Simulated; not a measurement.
# FePt3 (Pm-3m): equation of state, part 4 of 4

Aim: the bulk modulus of FePt3 (Pm-3m) from energies at several volumes around the relaxed one, with shape and atoms relaxed at each.

DFT PBE, scalar-relativistic, plane waves, PAW. The steps go on from the part before.

## (5) Volume × 1.040

Contents of input.yaml:

```yaml
crystal:
  lattice:
    - [0.0, 3.959971033, 3.959971033]
    - [0.0, -3.959971033, 3.959971033]
    - [3.9495866299, 0.0, 0.0]
  atoms:
    - { symbol: Fe, position: [0.0, 0.0, 0.0], spin: 3.68 }
    - { symbol: Pt, position: [0.5, 0.0, 0.0] }
    - { symbol: Pt, position: [0.2500000026, 0.2500000026, 0.5] }
    - { symbol: Pt, position: [0.2500000026, -0.2500000026, 0.5] }
    - { symbol: Fe, position: [0.5, 0.5, 0.0], spin: -3.68 }
    - { symbol: Pt, position: [1.0, 0.5, 0.0] }
    - { symbol: Pt, position: [0.7499999974, 0.7499999974, 0.5] }
    - { symbol: Pt, position: [0.7499999974, 0.2500000026, 0.5] }
basis:
  ecutwfc: 420
  ecutrho_ratio: 4
kpoints:
  mp_grid: { grid: [8, 8, 10] }
hamiltonian:
  xc: pbe
scf:
  occupations: { method: gaussian, width: 0.05 }
output:
  forces: true
  stress: true
  eigenvalues: true
  populations: true
magnetization:
  spin_polarized: true
relax:
  f_tol: 0.01
  max_steps: 40
  cell: { stress_tol: 0.1, fix: [volume] }
```

Launch:

```bash
> dft run input.yaml --threads 4 --pin off --max-ram 10240MiB --backend cpu --events-out ev --progress --plain --runs-dir out
```

The log of the run:

```text
Warning: RAYON_NUM_THREADS=4 ignored (pool sized by the plan → 4); use --threads N
Engine: dft, aarch64-unknown-linux-gnu
Pseudopotentials: kind: paw
Pseudopotential: Fe, paw, valence charge 16, recommended cutoff 420 eV (normal), Fe.paw
Pseudopotential: Pt, paw, valence charge 18, recommended cutoff 420 eV (normal), Pt.paw
Functional definition: PBE
  parameter kappa = 0.804
  parameter beta = 0.06672455060314922
  exchange = pbe_x(kappa = kappa, mu = beta*pi^2/3)
  correlation = pbe_c(beta = beta)
Crystal: 8 atoms, lattice volume = 123.870 Å³
Basis set: ecut = 420 eV, 2441 PW (Γ), exchange–correlation on 80×80×54 points (8 copies of the dense FFT grid, shifted against one another)
Bands: 89, of which v1, the nominal top of the filled ones, is band 70 counted from 1 (69 counted from 0)
Symmetry: 16 space group operations
Space group: P4/mmm (ITA 123), of the structure as read, at distance tolerance 5.0e-5 Å
Magnetic group: BNS 123.349 (UNI 1009), of the structure as read, at distance tolerance 5.0e-5 Å
k-points: 90 of 640
Non-local potential: Fe, projectors of the file, l = 0: 3, l = 1: 2, l = 2: 3, l = 3: 1
Non-local potential: Pt, projectors of the file, l = 0: 3, l = 1: 2, l = 2: 2, l = 3: 1
PAW form: soft (Blöchl's): semilocal exchange-correlation on the pseudo side does not see the compensation charge
PAW one-centre angular grid: Fe, 590 points (default); XC on 64 Gauss nodes
PAW one-centre angular grid: Pt, 590 points (default); XC on 64 Gauss nodes
Initial density: superposition of atomic densities (chi_scale 0.1, normalization cell)
Starting moments: Σ|m| = 7.36 μB on 2 of 8 sites
Starting magnetic order: antiferromagnet; a translation exchanges its spin sublattices: spin-degenerate at every k-point
Initial wavefunctions: pseudopotential atomic-orbital guess
Functional: x = pbe(κ = 0.804, μ = 0.2195149727645171), c = pbe(β = 0.06672455060314922)
WARN: the translation (0.5, 0.5, 0) carries every atom to within crystal.symmetry.tolerance of an atom of its element with the starting moment reversed, but both spin channels are solved: site 2 translated lies 7.35e-9 (fractional; 4.12e-8 Å) from site 6 (counted from 0 in this solve's list of atoms, which can differ from the deck's where the deck declares a space group, asks for a supercell or sets defects), and one channel is solved only where every such distance is under 5.68e-14 (fractional). A two-channel solve makes about twice the Hamiltonian applications of a one-channel solve. Where the deck types every atom, coordinates typed digit for digit as the partner's plus the translation, between 0 and 1 (0.2553 and 0.7553), lie under that distance; relaxed ones, or ones converted from Cartesian, may not. crystal.symmetry.spin_inversion_symmetry: false solves both channels without this notice (see the input reference for what else it changes)
SCF iter   1: F=—  HF=-84102.869748 eV  |F-HF|=—  |Δ(HF+E_count)|=         —  Δρ=4.86e-2 (↑4.86e-2 ↓4.86e-2)  dr2=1.33e1  dr2_m=7.39e-2  M=0.000 μB ∫|m|=7.158 μB  β_m=0.30  ethr=3.10e-3  ⟨swp⟩=4.7  Hψ=49601  notcnv=0  defer=564
Mixer restart at iter 1: flushing history
preconditioner: auto → Kerker (q_TF=auto, 2.785 Å⁻¹)  [metal: Δε(μ)=0.007 eV  Ē_g=8.307 eV  σ=0.050 eV  W_gap=0.08  n_scr=46 (ndim 8)  ℏωp=29.1 eV  f_vac=0.000  D(μ)=5.64/eV (n_scr^D=46)]
spin=Collinear: Kerker preconditioning applied to the charge; magnetization (m = ρ↑ − ρ↓) channel mixes plain (no charge-response kernel on spin).
SCF iter   2: F=—  HF=-84101.467901 eV  |F-HF|=—  |Δ(HF+E_count)|=    1.40e0  Δρ=3.05e-2 (↑3.05e-2 ↓3.05e-2)  dr2=5.00e0  dr2_m=3.85e-2  M=0.000 μB ∫|m|=7.208 μB  β_m=0.52  ethr=3.10e-3  ⟨swp⟩=2.0  Hψ=19822  notcnv=0  defer=2068
SCF iter   3: F=—  HF=-84100.631183 eV  |F-HF|=—  |Δ(HF+E_count)|=   8.37e-1  Δρ=6.09e-3 (↑6.09e-3 ↓6.09e-3)  dr2=1.00e-1  dr2_m=3.69e-3  M=0.000 μB ∫|m|=7.250 μB  β_m=0.62  ethr=3.10e-3  ⟨swp⟩=2.0  Hψ=23718  notcnv=0  defer=2064
SCF iter   4: F=—  HF=-84100.659178 eV  |F-HF|=—  |Δ(HF+E_count)|=         —  Δρ=3.21e-3 (↑3.21e-3 ↓3.21e-3)  dr2=2.39e-2  dr2_m=4.22e-4  M=-0.000 μB ∫|m|=7.280 μB  β_m=0.62  ethr=7.15e-5  ⟨swp⟩=2.1  Hψ=27416  notcnv=0  defer=2004
Mixer restart at iter 4: flushing history
SCF iter   5: F=—  HF=-84100.660480 eV  |F-HF|=—  |Δ(HF+E_count)|=   1.30e-3  Δρ=1.74e-3 (↑1.74e-3 ↓1.74e-3)  dr2=1.41e-2  dr2_m=2.04e-4  M=0.000 μB ∫|m|=7.263 μB  β_m=0.65  ethr=1.71e-5  ⟨swp⟩=2.0  Hψ=28588  notcnv=0  defer=2004
SCF iter   6: F=—  HF=-84100.660040 eV  |F-HF|=—  |Δ(HF+E_count)|=   4.40e-4  Δρ=1.19e-3 (↑1.19e-3 ↓1.19e-3)  dr2=3.61e-3  dr2_m=1.58e-4  M=-0.000 μB ∫|m|=7.290 μB  β_m=0.66  ethr=1.01e-5  ⟨swp⟩=2.0  Hψ=28590  notcnv=0  defer=2004
SCF iter   7: F=—  HF=-84100.659871 eV  |F-HF|=—  |Δ(HF+E_count)|=   1.69e-4  Δρ=3.56e-4 (↑3.56e-4 ↓3.56e-4)  dr2=1.70e-4  dr2_m=9.93e-5  M=-0.000 μB ∫|m|=7.295 μB  β_m=0.83  ethr=2.58e-6  ⟨swp⟩=2.0  Hψ=28322  notcnv=0  defer=2004
SCF iter   8: F=—  HF=-84100.660042 eV  |F-HF|=—  |Δ(HF+E_count)|=   1.70e-4  Δρ=2.43e-4 (↑2.43e-4 ↓2.43e-4)  dr2=2.52e-4  dr2_m=2.11e-5  M=0.000 μB ∫|m|=7.304 μB  β_m=0.91  ethr=1.22e-7  ⟨swp⟩=2.0  Hψ=22556  notcnv=0  defer=2004
[... 3 lines left out ...]
SCF iter  12: F=-84100.659965 eV  HF=-84100.659965 eV  |F-HF|=7.94e-8  |Δ(HF+E_count)|=   1.19e-8  Δρ=5.47e-6 (↑3.38e-6 ↓5.47e-6)  dr2=9.75e-8  dr2_m=3.52e-9  M=0.000 μB ∫|m|=7.300 μB  ethr=7.14e-11  ⟨swp⟩=7.3  Hψ=66312  notcnv=0
SCF 1 converged in 12 iterations: F = -84100.659965 eV  dr2 = 9.75e-8
relax step   1: F+E_penalty+E_count = -84100.65996532 eV  Δ(F+E_penalty+E_count) = +0.000e0 eV  max|allowed force component| = 9.813e-6 eV/Å  Δτ_max = 0.0000 Å  P = -8.040 GPa  Ω = 123.870 Å³  fix = [volume]  reactions: volume -8.040 GPa  (12 SCF iters, dr2 threshold 1.00e-7 eV, accepted)
Initial density: handed on by an earlier stage of this run
Starting moments: Σ|m| = 7.36 μB on 2 of 8 sites; this step starts from the density that it was given
Initial wavefunctions: pseudopotential atomic-orbital guess (no wavefunctions were taken with the density)
the translation (0.5, 0.5, 0) carries every atom to within crystal.symmetry.tolerance of an atom of its element with the starting moment reversed, but both spin channels are solved: site 2 translated lies 7.35e-9 (fractional; 4.12e-8 Å) from site 6 (counted from 0 in this solve's list of atoms, which can differ from the deck's where the deck declares a space group, asks for a supercell or sets defects), and one channel is solved only where every such distance is under 5.68e-14 (fractional). A two-channel solve makes about twice the Hamiltonian applications of a one-channel solve. Where the deck types every atom, coordinates typed digit for digit as the partner's plus the translation, between 0 and 1 (0.2553 and 0.7553), lie under that distance; relaxed ones, or ones converted from Cartesian, may not. crystal.symmetry.spin_inversion_symmetry: false solves both channels without this notice (see the input reference for what else it changes)
iter 1 solved again at ethr=1.32e-8 eV; its pass at ethr=3.10e-3 eV (dr2=1.85e-5 eV) is discarded
SCF iter   1: F=—  HF=-84100.659969 eV  |F-HF|=—  |Δ(HF+E_count)|=         —  Δρ=2.21e-6 (↑2.21e-6 ↓2.01e-6)  dr2=1.92e-8  dr2_m=5.13e-10  M=-0.000 μB ∫|m|=7.300 μB  β_m=0.65  ethr=1.32e-8  ⟨swp⟩=4.0  Hψ=100538  notcnv=0
preconditioner: auto → Kerker (q_TF=auto, 2.442 Å⁻¹)  [metal: Δε(μ)=0.005 eV  Ē_g=8.464 eV  σ=0.050 eV  W_gap=0.05  n_scr=30 (ndim 8)  ℏωp=29.1 eV  f_vac=0.000  D(μ)=7.34/eV (n_scr^D=68)]
spin=Collinear: Kerker preconditioning applied to the charge; magnetization (m = ρ↑ − ρ↓) channel mixes plain (no charge-response kernel on spin).
SCF iter   2: F=—  HF=-84100.659965 eV  |F-HF|=—  |Δ(HF+E_count)|=   3.19e-6  Δρ=9.49e-7 (↑8.85e-7 ↓9.49e-7)  dr2=3.86e-9  dr2_m=4.99e-11  M=-0.000 μB ∫|m|=7.300 μB  β_m=0.59  ethr=1.37e-11  ⟨swp⟩=2.1  Hψ=26404  notcnv=0
SCF iter   3: F=—  HF=-84100.659965 eV  |F-HF|=—  |Δ(HF+E_count)|=  4.07e-10  Δρ=4.75e-7 (↑4.75e-7 ↓4.43e-7)  dr2=1.07e-9  dr2_m=1.45e-11  M=-0.000 μB ∫|m|=7.300 μB  β_m=0.73  ethr=2.75e-12  ⟨swp⟩=1.3  Hψ=16273  notcnv=0
SCF iter   4: F=—  HF=-84100.659965 eV  |F-HF|=—  |Δ(HF+E_count)|=  1.60e-10  Δρ=2.93e-7 (↑2.36e-7 ↓2.93e-7)  dr2=3.11e-10  dr2_m=3.09e-11  M=0.000 μB ∫|m|=7.300 μB  β_m=0.74  ethr=1.00e-12  ⟨swp⟩=2.0  Hψ=25178  notcnv=0
SCF iter   5: F=—  HF=-84100.659965 eV  |F-HF|=—  |Δ(HF+E_count)|=  2.91e-11  Δρ=1.99e-7 (↑1.99e-7 ↓1.58e-7)  dr2=1.50e-10  dr2_m=1.70e-11  M=0.000 μB ∫|m|=7.300 μB  β_m=0.87  ethr=1.00e-12  ⟨swp⟩=1.0  Hψ=16020  notcnv=0
SCF iter   6: F=—  HF=-84100.659965 eV  |F-HF|=—  |Δ(HF+E_count)|=  1.16e-10  Δρ=4.88e-7 (↑4.88e-7 ↓8.96e-8)  dr2=5.48e-10  dr2_m=5.32e-11  M=0.000 μB ∫|m|=7.300 μB  β_m=0.90  ethr=1.00e-12  ⟨swp⟩=1.3  Hψ=16185  notcnv=0
SCF iter   7: F=—  HF=-84100.659965 eV  |F-HF|=—  |Δ(HF+E_count)|=  2.91e-11  Δρ=8.28e-8 (↑5.50e-8 ↓8.28e-8)  dr2=1.71e-11  dr2_m=7.52e-13  M=0.000 μB ∫|m|=7.300 μB  β_m=0.74  ethr=1.00e-12  ⟨swp⟩=1.0  Hψ=16021  notcnv=0
SCF iter   8: F=-84100.659965 eV  HF=-84100.659965 eV  |F-HF|=0.00e0  |Δ(HF+E_count)|=  4.37e-11  Δρ=7.75e-8 (↑5.45e-8 ↓7.75e-8)  dr2=2.09e-11  dr2_m=1.27e-12  M=-0.000 μB ∫|m|=7.300 μB  ethr=1.00e-12  ⟨swp⟩=1.8  Hψ=34169  notcnv=0
SCF 2 converged in 8 iterations: F = -84100.659965 eV  dr2 = 2.09e-11
relax step   2: F+E_penalty+E_count = -84100.65996539 eV  Δ(F+E_penalty+E_count) = -7.467e-8 eV  max|allowed force component| = 7.818e-7 eV/Å  Δτ_max = 0.0000 Å  P = -8.041 GPa  Ω = 123.870 Å³  fix = [volume]  reactions: volume -8.041 GPa  stress off target by 3.71e-2 GPa on what of the cell is left free  SCF on the basis re-selected at this cell (its energy is not comparable with the rows above)  (8 SCF iters)
basis re-selected at this cell: Δ(F+E_penalty+E_count) = -7.467e-8 eV, ΔP = -0.000 GPa vs the last step (what re-selecting the basis moved, of the pressure what is left beyond the Pulay correction that the steps carried, after the strain that the cell walked since its last selection, with what the two solves' SCF thresholds leave and, on support functions, any second-order correction that the steps lacked; it is no measure of the basis error at this ecutwfc). This SCF's stress stands 3.71e-2 GPa from its target on what of the cell is left free (relax.cell.stress_tol is 1.00e-1 GPa) and its largest allowed force component is 7.82e-7 eV/Å (relax.f_tol is 1.00e-2 eV/Å): within both
SCF converged after 8 iterations
Magnetization: -0.0000 μB (70.0000 up, 70.0000 down)
Absolute magnetization: 7.3090 μB (∫|ρ↑−ρ↓|, with the PAW one-centre terms)
Spin contamination: 4.1970 ħ² per cell (⟨S²⟩ above its minimum at these occupations)
Per-site moments (μB) at R_I (Å): [(3.370555521658636, 1.153537008729023), (8.20907073428226e-8, 1.1535370027148801), (7.621691224367347e-8, 1.1535369967007374), (7.621691213032033e-8, 1.1535369967007374), (-3.370556935527603, 1.1535369967007374), (8.20907063769253e-8, 1.1535370027148801), (7.621691210201775e-8, 1.1535369967007374), (7.621691220507737e-8, 1.1535369967007374)]
Free energy (F): -84100.659965 eV
Harris-Foulkes:  -84100.659965 eV  (|F-HF|=0.00e0)
Internal energy: -84100.650790 eV  (E = F + TS)
E sigma→0 (E₀):  -84100.655378 eV
Entropy (-TS):   -0.009176 eV (-1.147 meV/atom)
Fermi energy:    20.276891 eV
--- Per-component energies (eV) ---
  E_band       = -1487.383074
  E_kinetic    = 4500.584135
  E_local      = -13854.360048  (includes V_loc(G=0)·N_el)
  E_nonlocal   = 1645.304598
  E_hartree    = 5333.108421
  E_xc         = -1799.762277
  E_vxc        = -2111.516566  (∫ρ·V_xc dr)
  E_paw        = -59459.905593  (= ΣΔE_a)
  E_vpaw       = -2333.614906  (= ΣTr[D̂ρ^β])
  E_aug_tail   = 0.002922  (compensation charges beyond the density's cutoff)
  E_ewald      = -20465.622948
  E_smearing   = -0.009176  (= −TS)
  E_closure    = -0.000000  (closes the sum)
  Σ components = -84100.659965   (vs F -84100.659965, Δ=0.00e0)
--- Forces (eV/Å), atoms counted from 1 ---
  atom   1  Fe     0.00000000     0.00000000     0.00000000
  atom   2  Pt     0.00000000    -0.00000000    -0.00000000
  atom   3  Pt     0.00000000    -0.00000000    -0.00000078
  atom   4  Pt     0.00000000    -0.00000078     0.00000000
  atom   5  Fe     0.00000000    -0.00000000     0.00000000
  atom   6  Pt     0.00000000     0.00000000     0.00000000
  atom   7  Pt     0.00000000     0.00000000     0.00000078
  atom   8  Pt     0.00000000     0.00000078    -0.00000000
  max |Σ_I F_I| component: 1.65e-24 eV/Å
--- Stress (GPa, compression-positive) ---
       -8.077799       0.000000      -0.000000
        0.000000      -8.022168      -0.000000
        0.000000      -0.000000      -8.022168
  P = ⅓ Tr σ = -8.0407 GPa (-80.407 kbar)
--- Band table (eV; the first three rows and the last of 180) ---
  k-point 0 ↑: bands = ["-78.1130", "-78.1007", "-78.1007", "-78.0912", "-78.0414", "-78.0388", "-69.3828", "-65.5539", "-35.4246", "-35.4246", "-35.3670", "-32.4583", "-32.4583", "-32.4562", "-32.4501", "-32.4181", "-32.3015", "-32.3015", "-32.2855", "-32.2806", "-32.2646", "-32.2646", "-32.2323", "-32.2323", "-32.2143", "-32.1764", "-32.1600", "-32.1588", "-32.1588", "-31.6516", "-31.6507", "-31.6507", "10.8607", "13.6941", "14.3250", "14.3298", "14.4976", "14.5103", "14.5103", "14.6920", "14.6920", "15.3963", "15.5353", "15.8644", "15.9248", "16.2674", "16.2674", "16.3857", "16.3857", "16.4628", "17.0623", "17.1768", "17.1768", "17.4710", "17.4887", "17.8836", "17.8836", "17.9336", "18.5531", "18.5531", "18.6513", "18.7767", "19.1700", "19.3023", "19.6153", "20.1043", "20.3421", "20.7685", "20.8073", "20.8073", "20.9258", "21.0203", "21.0203", "21.8110", "21.9613", "21.9613", "22.0156", "22.0742", "22.0742", "22.0818", "28.1643", "28.2165", "29.4675", "30.4622", "30.7129", "30.7860", "30.7860", "30.9889", "31.0892"]
  k-point 1 ↑: bands = ["-78.1127", "-78.1007", "-78.1007", "-78.0912", "-78.0414", "-78.0390", "-69.3828", "-65.5539", "-35.4247", "-35.4247", "-35.3671", "-32.4713", "-32.4548", "-32.4548", "-32.4434", "-32.4184", "-32.3224", "-32.3224", "-32.2809", "-32.2703", "-32.2560", "-32.2560", "-32.2205", "-32.2205", "-32.2142", "-32.1764", "-32.1671", "-32.1620", "-32.1620", "-31.6516", "-31.6507", "-31.6507", "10.9856", "13.7732", "14.3568", "14.4252", "14.5196", "14.5196", "14.5332", "14.6279", "14.6279", "14.9830", "15.0762", "16.3004", "16.3004", "16.3459", "16.4404", "16.4983", "16.5801", "16.5801", "17.0847", "17.1716", "17.1716", "17.4340", "17.4791", "17.6552", "17.8387", "17.8387", "18.6182", "18.6182", "18.7813", "18.9708", "19.0891", "19.3306", "19.6274", "20.0357", "20.2208", "20.2208", "20.2335", "20.7688", "20.9035", "20.9035", "20.9313", "21.3998", "21.7994", "22.0237", "22.0237", "22.0285", "22.7242", "22.7242", "28.0997", "28.4050", "29.2028", "29.2028", "29.3694", "29.6849", "30.0801", "31.0666", "31.0666"]
  k-point 2 ↑: bands = ["-78.1121", "-78.1007", "-78.1007", "-78.0912", "-78.0414", "-78.0396", "-69.3828", "-65.5539", "-35.4247", "-35.4247", "-35.3674", "-32.5030", "-32.4452", "-32.4452", "-32.4252", "-32.4181", "-32.3538", "-32.3538", "-32.2816", "-32.2511", "-32.2511", "-32.2384", "-32.2142", "-32.1975", "-32.1975", "-32.1877", "-32.1764", "-32.1684", "-32.1684", "-31.6515", "-31.6507", "-31.6507", "11.3514", "13.9902", "14.2937", "14.2937", "14.4340", "14.4871", "14.5079", "14.6966", "14.7386", "14.8041", "14.8041", "16.4115", "16.4115", "16.4619", "16.8631", "16.9413", "16.9413", "17.0717", "17.1893", "17.1893", "17.2531", "17.2965", "17.3474", "17.6052", "17.8114", "17.8114", "18.6249", "18.6249", "18.8069", "18.8374", "19.3648", "19.4824", "19.4891", "19.4891", "19.6668", "19.8682", "19.9245", "20.1281", "20.7507", "20.7507", "20.7696", "20.9577", "21.7533", "21.8482", "21.8691", "21.8691", "23.9172", "23.9172", "27.5644", "27.5644", "27.9254", "28.0066", "28.0822", "28.5521", "30.8202", "30.8202", "31.2141"]
  k-point 89 ↓: bands = ["-78.1007", "-78.1007", "-78.1007", "-78.1007", "-78.0414", "-78.0414", "-69.3828", "-65.5539", "-35.4238", "-35.4238", "-35.3681", "-32.4364", "-32.4364", "-32.4091", "-32.3892", "-32.3334", "-32.3334", "-32.3075", "-32.3075", "-32.3062", "-32.2961", "-32.2953", "-32.2953", "-32.2651", "-32.2113", "-32.1862", "-32.1862", "-32.1614", "-32.1275", "-31.6573", "-31.6573", "-31.6497", "14.7001", "14.7001", "14.7030", "14.7075", "15.2913", "15.4471", "15.4740", "15.4740", "15.8718", "15.8718", "15.9250", "15.9316", "16.1740", "16.2677", "16.2677", "16.2678", "16.2704", "16.2995", "16.2995", "16.5209", "16.7939", "16.8990", "16.9183", "16.9183", "17.8862", "17.8925", "17.8932", "17.8932", "17.9257", "17.9320", "17.9320", "18.6818", "18.6873", "18.7541", "18.7541", "18.8141", "18.8141", "19.0464", "19.8446", "20.2723", "21.5816", "21.5816", "21.8064", "22.0952", "22.1060", "22.1060", "22.1239", "22.1850", "30.0942", "30.5048", "30.6366", "30.6366", "30.6865", "30.7975", "30.7975", "30.9372", "31.0879"]
--- Relaxed structure (1 steps of the walk, 1 accepted, 1 SCFs on fresh bases) ---
  F+E_penalty+E_count = -84100.65996539 eV   max|allowed force component| = 7.818e-7 eV/Å   (the final SCF, on the basis selected at the relaxed cell)
  cell:  # Å, volume = 123.8699 Å³
    - [0.0, 3.959971033, 3.959971033]
    - [0.0, -3.959971033, 3.959971033]
    - [3.9495866299, 0.0, 0.0]
  atoms:
    - { symbol: Fe, position: [0.0, 0.0, 0.0] }
    - { symbol: Pt, position: [0.5, 0.0, 0.0] }
    - { symbol: Pt, position: [0.2500000026, 0.2500000026, 0.5000000000000001] }
    - { symbol: Pt, position: [0.2500000026, -0.2500000026, 0.5000000000000001] }
    - { symbol: Fe, position: [0.5, 0.5, 0.0] }
    - { symbol: Pt, position: [1.0, 0.5, 0.0] }
    - { symbol: Pt, position: [0.7499999974, 0.7499999974, 0.5000000000000001] }
    - { symbol: Pt, position: [0.7499999974, 0.2500000026, 0.5000000000000001] }
--- Löwdin populations: 8 sites ---
  site symbol       q [e]    m [muB]
     0     Fe     15.4012     3.3593
     1     Pt     17.9763     0.0000
     2     Pt     17.9701     0.0000
     3     Pt     17.9701     0.0000
     4     Fe     15.4012    -3.3593
     5     Pt     17.9763     0.0000
     6     Pt     17.9701     0.0000
     7     Pt     17.9701     0.0000
  spilling = 0.009746 (of n_electrons = 140.000000)
```

It took 1.8 min on 4 threads of Arm Neoverse V1, shared host; peak memory 1.5 GiB.

Relaxation path:

| step | energy from step 1 (meV/atom) | largest force component (eV/Å) | pressure (GPa) | volume (Å³/atom) |
| --- | --- | --- | --- | --- |
| 1 | 0.0 | 0.000 | -8.04 | 15.484 |
| 2 | 0.0 | 0.000 | -8.04 | 15.484 |

Step 1 is the start. Step 2 repeats the geometry before it on a plane-wave basis chosen anew for the final cell, which leaves the energy as it was.

This gives: volume 15.484 Å³/atom, pressure -8.04 GPa, no gap, moments in the atoms' spheres Fe 3.37, -3.37 μB.

## (6) Energy and pressure against volume

Energies have the smearing extrapolated to zero and count from the lowest point.

| volume (Å³/atom) | energy (meV/atom) | pressure (GPa) | gap (eV) | moment of atom 1 (μB) |
| --- | --- | --- | --- | --- |
| 14.293 | 18.31 | 10.30 | metal | 3.24 |
| 14.590 | 4.38 | 4.83 | metal | 3.28 |
| 14.888 | 0.00 | 0.00 | metal | 3.31 |
| 15.186 | 4.07 | -4.27 | metal | 3.34 |
| 15.484 | 15.60 | -8.04 | metal | 3.37 |

volume (Å³/atom), energy (meV/atom) and a bar:
```
    14.29       18.3 ##############################
    14.59        4.4 #######
    14.89        0.0 
    15.19        4.1 #######
    15.48       15.6 ##########################
```

## (7) Summary of results

The summary covers parts 1 to 4.

| quantity | value |
| --- | --- |
| V0 | 14.887 Å³/atom |
| B0 | 227 GPa |
| B0′ | 5.2 |
| scatter of the fit | 0.001 meV/atom |

**Reading.** The fitted minimum lies at 14.89 Å³/atom, and the bulk modulus is 227 GPa, a stiff solid. One per cent of compression takes about 2.3 GPa. The moment on atom 1 grows from 3.24 to 3.37 μB on expansion. These are values at 0 K without zero-point motion. Spin–orbit coupling is left out, though the cell holds Pt; in elements this heavy it can shift levels and gaps by tenths of an eV.
